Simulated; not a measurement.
# CdBr2 (R-3m): levels without and with spin-orbit coupling from a Python script

Wanted for CdBr2 (R-3m): the levels without and with spin-orbit coupling.

The COD entry's cell or inner coordinates are ideal or old and differ from later refinements, so a difference from it is no clean test against experiment.

All numbers are computed with an electronic-structure code, driven from Python. The levels of theory stand in the script.

## Step 1: The system

It takes space group R-3m (No. 166, trigonal). Conventional cell: a = 3.950 Å, b = 3.950 Å, c = 18.670 Å, α = 90.00°, β = 90.00°, γ = 120.00°. Cd (site symmetry -3m) has 6 Br at 2.76 Å in its first shell of neighbours. Around Br (site symmetry 3m) lie 3 Cd at 2.76 Å.

The script holds or builds the structure itself.

## Step 2: The code

Input file cdbr2_soc.py:

```python
'''Levels of CdBr2 without and with spin-orbit coupling.'''

from dataclasses import dataclass
import warnings

import dft


@dataclass
class Options:
    xc: str = 'pbesol'
    filling: str = 'Fixed'


settings = Options()


def main() -> None:
    warnings.simplefilter('ignore', dft.DeckWarning)

    cell = (
        dft.Lattice.of([1.975, 1.140267, 6.223333], [-1.975, 1.140267, 6.223333], [0.0, -2.280534, 6.223333])
        .atom('Cd', [0.0, 0.0, 0.0])
        .atom('Br', [0.25, 0.25, 0.25])
        .atom('Br', [0.75, 0.75, 0.75])
    )

    base = (
        cell.calculation()
        .functional(settings.xc)
        .kpoints(6)
        .occupations(settings.filling)  # no smearing
        .band_table()
    )
    for label, variant in (('scalar-relativistic', base), ('spin-orbit', base.spin(soc=True))):
        report = variant.run(threads=1, pin='off').report
        zero = report['band_edges_ev'][0] if report.get('band_edges_ev') else report['fermi_energy_ev']
        near = [round(e - zero, 3) for e in report['eigenvalues_ev'][0] if abs(e - zero) < 4]
        print(label)
        print('  band edges (eV):', [round(e, 3) for e in report.get('band_edges_ev') or []] or 'none reported')
        print('  levels at k =', report['kpoints_frac'][0], 'within 4 eV of the zero:', near)


if __name__ == '__main__':
    main()
```

## Step 3: The input behind the calls

The package turns the script's settings into the engine's input (first run):

```yaml
crystal:
  lattice:
    - [1.975, 1.140267, 6.223333]
    - [-1.975, 1.140267, 6.223333]
    - [0.0, -2.280534, 6.223333]
  atoms:
    - { symbol: Cd, position: [0.0, 0.0, 0.0] }
    - { symbol: Br, position: [0.25, 0.25, 0.25] }
    - { symbol: Br, position: [0.75, 0.75, 0.75] }
kpoints:
  mp_grid:
    grid: [6, 6, 6]
hamiltonian:
  xc: pbesol
scf:
  occupations:
    method: fixed
output:
  eigenvalues: true
```

## Step 4: Launch

The run is started by

```sh
$ python cdbr2_soc.py
```

What it wrote:

```text
scalar-relativistic
  band edges (eV): [4.519, 7.252]
  levels at k = [0.0, 0.0, 0.0] within 4 eV of the zero: [-3.626, -0.508, -0.508, -0.226, -0.187, -0.187, 2.733]
spin-orbit
  band edges (eV): [4.632, 7.257]
  levels at k = [0.0, 0.0, 0.0] within 4 eV of the zero: [-3.742, -3.742, -0.94, -0.94, -0.463, -0.463, -0.436, -0.436, -0.221, -0.221, -0.142, -0.142, 2.625, 2.625]
```

Wall time 11 s (1 thread of Intel Xeon Platinum 8488C (Sapphire Rapids), shared host); peak memory 0.61 GiB.

## Step 5: Inputs of later runs

The engine's inputs for the other runs:

Run 2, against run 1:

```diff
@@ -14,0 +15,3 @@
+magnetization:
+  noncollinear: true
+  spin_orbit: true
```

## Step 6: The engine's runs

The 2 runs, in the order started:

```
run  spin-orbit  energy (eV/atom)  gap on the mesh (eV)  iterations in all  CPU time (s)
  1     not set        -4553.1903                  2.73                  6           1.6
  2         yes        -4554.3055                  2.62                  8           8.9
```

Totals hang on method, basis and potentials, so only like runs compare.

## Step 7: What came out

| quantity | value |
| --- | --- |
| runs compared | 2 |
| gap on the mesh | 2.62 (with spin-orbit coupling) to 2.73 eV (without spin-orbit coupling) |

The gap on the mesh runs from 2.62 eV (with spin-orbit coupling) to 2.73 eV (without spin-orbit coupling). In CPU time, run 2 (with spin-orbit coupling) cost about 5.6 times as much as run 1 (without spin-orbit coupling). Of the deposited cell: the entry's cell lengths or inner coordinates differ somewhat from later room-temperature determinations. Gaps and levels are Kohn-Sham values on a finite set of k-points. With spin-orbit coupling each level holds one electron and, with inversion or at time-reversal points, comes in pairs; a window in energy can cut a split set.
